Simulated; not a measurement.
**C₂₀H₁₂F₆O₃: one molecule under many settings**

Aim: run C₂₀H₁₂F₆O₃ under a spread of inputs, and see what each costs and gives.

Program: an electronic-structure code, Gaussian basis. Level of theory: the settings change from run to run. These are calculated values, not measurements.

## 1. The relaxed structure

The geometry comes from an earlier relaxation with PBE-D4/def2-SVP; it is a stationary point, not always the lowest conformer.

SMILES `FC(F)(F)Oc1ccc(Oc2ccc(Oc3ccc(C(F)(F)F)cc3)cc2)cc1`, 41 atoms, charge 0, spin multiplicity 1.

Atoms are counted from 1 here; the program's logs count them from 0.

Bond lengths: F1–C2 1.354 Å, C2–F3 1.354 Å, C2–F4 1.334 Å, C2–O5 1.358 Å, O5–C6 1.395 Å, C6–C7 1.403 Å, C6–C29 1.404 Å, C7–C8 1.398 Å, C7–H30 1.099 Å, C8–C9 1.406 Å, C8–H31 1.099 Å, C9–O10 1.377 Å, C9–C28 1.406 Å, O10–C11 1.379 Å, C11–C12 1.405 Å, C11–C27 1.407 Å, C12–C13 1.400 Å, C12–H32 1.099 Å and more. Angles: F1–C2–F3 107.2°, F1–C2–F4 108.5°, F1–C2–O5 112.5°, F3–C2–F4 108.6°, F3–C2–O5 112.5°, F4–C2–O5 107.4°, C2–O5–C6 121.5°, O5–C6–C7 114.6°, O5–C6–C29 124.9°, C7–C6–C29 120.5°, C6–C7–C8 120.0°, C6–C7–H30 118.9°, C8–C7–H30 121.1°, C7–C8–C9 119.9°, C7–C8–H31 121.1°, C9–C8–H31 119.0°, C8–C9–O10 117.0°, C8–C9–C28 119.9° and more.

## 2. MP2/cc-pVDZ

Set apart from the defaults: unrestricted orbitals, density fitting with def2-universal-jkfit, high accuracy.

Contents of in.yaml:

```yaml
crystal:
  periodic: [false, false, false]
  atoms:
    - {symbol: F, position_ang: [7.705580, 1.074068, -1.469896]}
    - {symbol: C, position_ang: [7.839047, 0.993031, -0.124664]}
    - {symbol: F, position_ang: [7.251846, 2.092873, 0.402146]}
    - {symbol: F, position_ang: [9.139267, 1.019849, 0.174171]}
    - {symbol: O, position_ang: [7.330184, -0.160268, 0.380486]}
    - {symbol: C, position_ang: [5.975987, -0.473213, 0.260327]}
    - {symbol: C, position_ang: [5.592206, -1.664036, 0.896084]}
    - {symbol: C, position_ang: [4.258750, -2.080694, 0.853202]}
    - {symbol: C, position_ang: [3.304971, -1.307937, 0.167833]}
    - {symbol: O, position_ang: [2.022003, -1.804557, 0.110249]}
    - {symbol: C, position_ang: [0.947856, -0.943111, 0.038036]}
    - {symbol: C, position_ang: [-0.086699, -1.272064, -0.854241]}
    - {symbol: C, position_ang: [-1.233698, -0.472393, -0.923232]}
    - {symbol: C, position_ang: [-1.344324, 0.657707, -0.093713]}
    - {symbol: O, position_ang: [-2.418009, 1.524241, -0.181964]}
    - {symbol: C, position_ang: [-3.703449, 1.047417, -0.145047]}
    - {symbol: C, position_ang: [-4.062240, -0.160087, 0.484596]}
    - {symbol: C, position_ang: [-5.407101, -0.547850, 0.512496]}
    - {symbol: C, position_ang: [-6.396114, 0.255356, -0.079944]}
    - {symbol: C, position_ang: [-7.848051, -0.142024, -0.013557]}
    - {symbol: F, position_ang: [-8.000498, -1.475594, 0.174004]}
    - {symbol: F, position_ang: [-8.494070, 0.477716, 1.009032]}
    - {symbol: F, position_ang: [-8.510223, 0.191185, -1.150371]}
    - {symbol: C, position_ang: [-6.029297, 1.465234, -0.698754]}
    - {symbol: C, position_ang: [-4.690365, 1.861748, -0.733628]}
    - {symbol: C, position_ang: [-0.311916, 0.986867, 0.799131]}
    - {symbol: C, position_ang: [0.836797, 0.188760, 0.866405]}
    - {symbol: C, position_ang: [3.695801, -0.121649, -0.477141]}
    - {symbol: C, position_ang: [5.031541, 0.302130, -0.431401]}
    - {symbol: H, position_ang: [6.354329, -2.251166, 1.427787]}
    - {symbol: H, position_ang: [3.937163, -3.009193, 1.345912]}
    - {symbol: H, position_ang: [0.027766, -2.157478, -1.495661]}
    - {symbol: H, position_ang: [-2.041674, -0.716942, -1.627978]}
    - {symbol: H, position_ang: [-3.292314, -0.789406, 0.952657]}
    - {symbol: H, position_ang: [-5.692632, -1.491884, 0.998426]}
    - {symbol: H, position_ang: [-6.799488, 2.093132, -1.170448]}
    - {symbol: H, position_ang: [-4.381098, 2.798323, -1.219243]}
    - {symbol: H, position_ang: [-0.425670, 1.872483, 1.440464]}
    - {symbol: H, position_ang: [1.645080, 0.435484, 1.569841]}
    - {symbol: H, position_ang: [2.955069, 0.476159, -1.026976]}
    - {symbol: H, position_ang: [5.317676, 1.227796, -0.945455]}
basis:
  gaussian: {orbitals: cc-pVDZ, fitting: {mean_field: def2-universal-jkfit}}
magnetization: {spin_polarized: true, initial_magnetization: 0}
hamiltonian: {xc: {name: HF}}
correlation: {method: mp2}
accuracy: high
scf: {omitted_lower_state_checks: [starts]}
```

Run with:

```sh
> dft run in.yaml --threads 2 --pin off --events-out ev --progress --plain --max-ram 32768MiB --backend cuda --devices 0, --max-vram 18GiB
```

The program printed:

```text
Functional definition: HF
  name "HF"
  cite "Fock, Z. Phys. 61, 126 (1930) doi:10.1007/BF01340294"
  parent pbe
  exchange = exact_x
  correlation = 0
these checks for a lower state are left out or cut short: starts
2409 factors; integrals over basis functions are off by at most 2.1e-1 eV
mean field evaluation 1: about -43132.6224 eV, gradient 5.7e1 eV
mean field evaluation 2: about -43145.3979 eV, gradient 2.9e1 eV
mean field evaluation 4: about -43148.4329 eV, gradient 1.5e0 eV
mean field evaluation 8: about -43148.4456 eV, gradient 2.4e-8 eV
mean field evaluation 16: about -43148.7701 eV, gradient 2.2e-3 eV
mean field -43148.77008704 eV, -1585.6880534117 hartree, gradient 2.1e-8 eV, S^2 1.521433; 2 other end points of the search recorded, 0 dependent functions left out
29 core orbitals not correlated: weight in the atoms' cores, before any rotation towards them, 1.000 or more for the frozen orbitals, at most 0.000 for the correlated occupied ones
reference -43148.77008704 eV, -1585.6880534117 hartree; 76, 76 occupied and 361, 361 virtual orbitals, 2409 factors
second order -112.13352200 eV of doubles, -0.00000000 eV of singles
Total energy: -43260.90360904 eV, -1589.8088843386 hartree
Checks for a lower state left out: starts
```

Run time: 11 s. Hardware: 1 × H100 (card shared with other runs) with 2 threads of AMD EPYC 7R13, shared host; peak host memory 0.99 GiB.

⟨S²⟩ 1.521. The spin excess of 1.52 shows a contaminated determinant.

## 3. wB97/def2-SVPD

This run has density fitting with def2-universal-jkfit.

in.yaml, as its differences from that of step 2:

```diff
@@ -45,7 +45,3 @@
 basis:
-  gaussian: {orbitals: cc-pVDZ, fitting: {mean_field: def2-universal-jkfit}}
-magnetization: {spin_polarized: true, initial_magnetization: 0}
-hamiltonian: {xc: {name: HF}}
-correlation: {method: mp2}
-accuracy: high
-scf: {omitted_lower_state_checks: [starts]}
+  gaussian: {orbitals: def2-SVPD, fitting: {mean_field: def2-universal-jkfit}}
+hamiltonian: {xc: {name: wB97}}
```

The command is unchanged.

The program printed:

```text
Functional definition: wB97
  name "wB97"
  cite "Chai & Head-Gordon, J. Chem. Phys. 128, 084106 (2008) doi:10.1063/1.2834918"
  cite "Becke, J. Chem. Phys. 107, 8554 (1997) doi:10.1063/1.475007"
  parameter omega = 0.4/bohr
  parameter cx1 = 1.13116
  parameter cx2 = -2.74915
  parameter cx3 = 12.0900
  parameter cx4 = -5.71642
  parameter css1 = -2.55352
  parameter css2 = 11.8926
  parameter css3 = -26.9452
  parameter css4 = 17.0927
  parameter cos1 = 3.99051
  parameter cos2 = -17.0066
  parameter cos3 = 1.07292
  parameter cos4 = 8.88211
  # The coefficients of nought are those of the uniform gas.
  exchange = spin_sum(e_x_unif_sr(omega)*poly(b97_u_x, 1, cx1, cx2, cx3, cx4)) + exact_x_lr(omega)
  correlation = spin_sum(e_c_pw_same_spin*poly(b97_u_same, 1, css1, css2, css3, css4))
      + integral(e_c_pw_opposite_spin*poly(b97_u_opposite, 1, cos1, cos2, cos3, cos4))
2409 factors; integrals over basis functions are off by at most 2.1e-1 eV
2409 factors; integrals over basis functions are off by at most 1.4e-4 eV
mean field evaluation 1: about -43326.1834 eV, gradient 8.7e1 eV
mean field evaluation 2: about -43331.6062 eV, gradient 7.8e1 eV
mean field evaluation 4: about -43340.7583 eV, gradient 3.7e0 eV
mean field evaluation 8: about -43340.7967 eV, gradient 7.5e-2 eV
mean field evaluation 16: about -43340.7967 eV, gradient 2.8e-4 eV
mean field -43340.79668159 eV, -1592.7449006012 hartree, gradient 4.6e-5 eV, S^2 0.000000; 0 other end points of the search recorded, 0 dependent functions left out
reference -43340.79665079 eV, -1592.7448994693 hartree; 105, 105 occupied and 598, 598 virtual orbitals, 2409 factors
Total energy: -43340.79665079 eV, -1592.7448994693 hartree
```

Wall time 14 s (1 × H100 (card shared with other runs) with 2 threads of AMD EPYC 7R13, shared host); peak host memory 1.3 GiB.

## 4. RPBE/ANO-RCC-VTZP

Options: charge -1, multiplicity 2, atoms shaken by 0.08 Å, density fitting with def2-universal-jkfit, D4 dispersion.

Contents of in.yaml:

```yaml
crystal:
  periodic: [false, false, false]
  atoms:
    - {symbol: F, position_ang: [7.715044, 1.113793, -1.465041]}
    - {symbol: C, position_ang: [7.784506, 0.900043, -0.173559]}
    - {symbol: F, position_ang: [7.390604, 2.183823, 0.167225]}
    - {symbol: F, position_ang: [9.245718, 0.894099, 0.156403]}
    - {symbol: O, position_ang: [7.259904, -0.227079, 0.400329]}
    - {symbol: C, position_ang: [5.934418, -0.525384, 0.315351]}
    - {symbol: C, position_ang: [5.688721, -1.536875, 0.981618]}
    - {symbol: C, position_ang: [4.262138, -2.086194, 0.766565]}
    - {symbol: C, position_ang: [3.322665, -1.352836, 0.203578]}
    - {symbol: O, position_ang: [2.063350, -1.761121, 0.163442]}
    - {symbol: C, position_ang: [0.825520, -0.948879, 0.090831]}
    - {symbol: C, position_ang: [-0.088634, -1.275457, -0.882644]}
    - {symbol: C, position_ang: [-1.255355, -0.600106, -0.874730]}
    - {symbol: C, position_ang: [-1.346925, 0.547639, -0.161218]}
    - {symbol: O, position_ang: [-2.372594, 1.561785, -0.121717]}
    - {symbol: C, position_ang: [-3.675627, 0.917915, -0.184504]}
    - {symbol: C, position_ang: [-4.027194, -0.068940, 0.572621]}
    - {symbol: C, position_ang: [-5.436075, -0.593954, 0.402210]}
    - {symbol: C, position_ang: [-6.460005, 0.333234, -0.051952]}
    - {symbol: C, position_ang: [-7.897225, -0.082746, 0.024688]}
    - {symbol: F, position_ang: [-7.863554, -1.452844, 0.200389]}
    - {symbol: F, position_ang: [-8.452518, 0.425289, 1.005950]}
    - {symbol: F, position_ang: [-8.630632, 0.174193, -1.129677]}
    - {symbol: C, position_ang: [-5.908247, 1.285084, -0.721953]}
    - {symbol: C, position_ang: [-4.666601, 1.887263, -0.779034]}
    - {symbol: C, position_ang: [-0.140777, 1.066357, 0.797530]}
    - {symbol: C, position_ang: [0.868909, 0.196091, 0.802106]}
    - {symbol: C, position_ang: [3.739833, -0.021711, -0.538953]}
    - {symbol: C, position_ang: [4.991835, 0.246175, -0.523204]}
    - {symbol: H, position_ang: [6.337539, -2.197297, 1.390081]}
    - {symbol: H, position_ang: [3.840142, -3.042593, 1.245191]}
    - {symbol: H, position_ang: [-0.091048, -1.996423, -1.531673]}
    - {symbol: H, position_ang: [-2.118255, -0.757362, -1.671139]}
    - {symbol: H, position_ang: [-3.321744, -0.778672, 1.003317]}
    - {symbol: H, position_ang: [-5.678549, -1.625108, 1.004606]}
    - {symbol: H, position_ang: [-6.775066, 2.074231, -1.173910]}
    - {symbol: H, position_ang: [-4.398390, 2.909667, -1.142806]}
    - {symbol: H, position_ang: [-0.567741, 1.919219, 1.272840]}
    - {symbol: H, position_ang: [1.750245, 0.458184, 1.527466]}
    - {symbol: H, position_ang: [2.842607, 0.509225, -1.036465]}
    - {symbol: H, position_ang: [5.299300, 1.198798, -0.901971]}
basis:
  gaussian: {orbitals: ANO-RCC-VTZP, fitting: {mean_field: def2-universal-jkfit}}
total_charge: -1
magnetization: {spin_polarized: true, initial_magnetization: 1}
hamiltonian: {xc: {name: RPBE}, dispersion: d4}
output: {forces: true}
```

Same command.

The program printed:

```text
Functional definition: RPBE
  name "RPBE"
  cite "Hammer, Hansen & Nørskov, Phys. Rev. B 59, 7413 (1999) doi:10.1103/PhysRevB.59.7413"
  cite "Perdew, Burke & Ernzerhof, Phys. Rev. Lett. 77, 3865 (1996) doi:10.1103/PhysRevLett.77.3865"
  parameter kappa = 0.804
  parameter beta = 0.06672455060314922
  exchange = rpbe_x(kappa = kappa, mu = beta*pi^2/3)
  correlation = pbe_c(beta = beta)
2409 factors; integrals over basis functions are off by at most 5.1e-1 eV
mean field evaluation 1: about -43375.2346 eV, gradient 9.3e1 eV
mean field evaluation 2: about -42978.4798 eV, gradient 2.4e2 eV
mean field evaluation 4: about -43406.8000 eV, gradient 4.1e1 eV
mean field evaluation 8: about -43413.9880 eV, gradient 7.3e0 eV
mean field evaluation 16: about -43414.3866 eV, gradient 1.6e-1 eV
mean field evaluation 32: about -43414.3868 eV, gradient 5.8e-5 eV
mean field evaluation 64: about -43414.2374 eV, gradient 6.2e-1 eV
mean field -43414.38683060 eV, -1595.4492886963 hartree, gradient 1.8e-5 eV, S^2 0.753910; 8 other end points of the search recorded, 0 dependent functions left out
the calculation of the forces begins
reference -43414.38700807 eV, -1595.4492952183 hartree; 106, 105 occupied and 932, 933 virtual orbitals, 2409 factors
Total energy: -43419.76540734 eV, -1595.6469477459 hartree
Relativity: scalar
Atom 0 at     7.715044     1.113793    -1.465041 Å, force     0.117166    -2.289505    -2.772275 eV/Å
Atom 1 at     7.784506     0.900043    -0.173559 Å, force     2.665779     1.301635     1.271609 eV/Å
Atom 2 at     7.390604     2.183823     0.167225 Å, force    -0.690092    -0.324383     2.645729 eV/Å
Atom 3 at     9.245718     0.894099     0.156403 Å, force    -2.463856    -0.477054    -0.320174 eV/Å
Atom 4 at     7.259904    -0.227079     0.400329 Å, force     3.645384     3.468326    -1.204448 eV/Å
Atom 5 at     5.934418    -0.525384     0.315351 Å, force    -0.274958     6.679357    -4.836796 eV/Å
Atom 6 at     5.688721    -1.536875     0.981618 Å, force    -7.814446    -7.135508     1.734892 eV/Å
Atom 7 at     4.262138    -2.086194     0.766565 Å, force     2.429650    -2.056816     2.909367 eV/Å
Atom 8 at     3.322665    -1.352836     0.203578 Å, force    -0.495396     5.117026    -2.913171 eV/Å
Atom 9 at     2.063350    -1.761121     0.163442 Å, force    -2.709565    -1.333297    -0.284753 eV/Å
Atom 10 at     0.825520    -0.948879     0.090831 Å, force     4.075330    -1.912068    -1.260497 eV/Å
Atom 11 at    -0.088634    -1.275457    -0.882644 Å, force     0.765953     1.803424     3.310417 eV/Å
Atom 12 at    -1.255355    -0.600106    -0.874730 Å, force    -4.508165     2.237011    -2.377331 eV/Å
Atom 13 at    -1.346925     0.547639    -0.161218 Å, force     2.041159     4.410451     3.455334 eV/Å
Atom 14 at    -2.372594     1.561785    -0.121717 Å, force     0.201902    -3.305171    -0.614427 eV/Å
Atom 15 at    -3.675627     0.917915    -0.184504 Å, force     1.196903     7.988137    -2.192251 eV/Å
Atom 16 at    -4.027194    -0.068940     0.572621 Å, force    -3.565081    -5.554531     0.851866 eV/Å
Atom 17 at    -5.436075    -0.593954     0.402210 Å, force     1.031807    -1.576653     3.244029 eV/Å
Atom 18 at    -6.460005     0.333234    -0.051952 Å, force     0.866027    -5.893696     1.728874 eV/Å
Atom 19 at    -7.897225    -0.082746     0.024688 Å, force     4.281818    -2.047043    -4.273174 eV/Å
Atom 20 at    -7.863554    -1.452844     0.200389 Å, force    -1.184655    -0.642772    -0.170239 eV/Å
Atom 21 at    -8.452518     0.425289     1.005950 Å, force    -3.635274     2.438345     4.574635 eV/Å
Atom 22 at    -8.630632     0.174193    -1.129677 Å, force    -0.185773    -0.030759     0.250181 eV/Å
Atom 23 at    -5.908247     1.285084    -0.721953 Å, force    -3.093268     9.368366    -4.189979 eV/Å
Atom 24 at    -4.666601     1.887263    -0.779034 Å, force     2.069431    -2.705897     0.641951 eV/Å
Atom 25 at    -0.140777     1.066357     0.797530 Å, force    -6.048441    -1.272188    -3.848644 eV/Å
Atom 26 at     0.868909     0.196091     0.802106 Å, force     3.076902     1.786367     3.742260 eV/Å
Atom 27 at     3.739833    -0.021711    -0.538953 Å, force    -7.547457    -3.976309     1.010192 eV/Å
Atom 28 at     4.991835     0.246175    -0.523204 Å, force     5.407659     1.321347     1.210587 eV/Å
Atom 29 at     6.337539    -2.197297     1.390081 Å, force     2.245086    -1.588145     1.533561 eV/Å
Atom 30 at     3.840142    -3.042593     1.245191 Å, force     1.170049     1.191553    -0.398890 eV/Å
Atom 31 at    -0.091048    -1.996423    -1.531673 Å, force     1.061412    -4.555403    -3.384627 eV/Å
Atom 32 at    -2.118255    -0.757362    -1.671139 Å, force     1.687119    -0.140077     1.594488 eV/Å
Atom 33 at    -3.321744    -0.778672     1.003317 Å, force     0.105098     0.258452     0.172356 eV/Å
Atom 34 at    -5.678549    -1.625108     1.004606 Å, force     0.505486     2.599037    -1.426564 eV/Å
Atom 35 at    -6.775066     2.074231    -1.173910 Å, force     1.790439    -1.687067     0.745471 eV/Å
Atom 36 at    -4.398390     2.909667    -1.142806 Å, force    -0.291778    -1.187413     0.110278 eV/Å
Atom 37 at    -0.567741     1.919219     1.272840 Å, force     0.867348     0.745047     0.917887 eV/Å
Atom 38 at     1.750245     0.458184     1.527466 Å, force    -1.185455    -0.925056    -1.372697 eV/Å
Atom 39 at     2.842607     0.509225    -1.036465 Å, force     1.802561    -0.540328     0.675904 eV/Å
Atom 40 at     5.299300     1.198798    -0.901971 Å, force     0.586190     0.443262    -0.490933 eV/Å
Dipole moment:     0.995931    -0.080916     0.060211 e Å
```

Run time: 2.3 min. Hardware: 1 × H100 (card shared with other runs) with 2 threads of AMD EPYC 7R13, shared host; peak host memory 2.8 GiB.

Largest force 10.723 eV/Å, ⟨S²⟩ 0.754.

(Continued in part 2 of 2.)
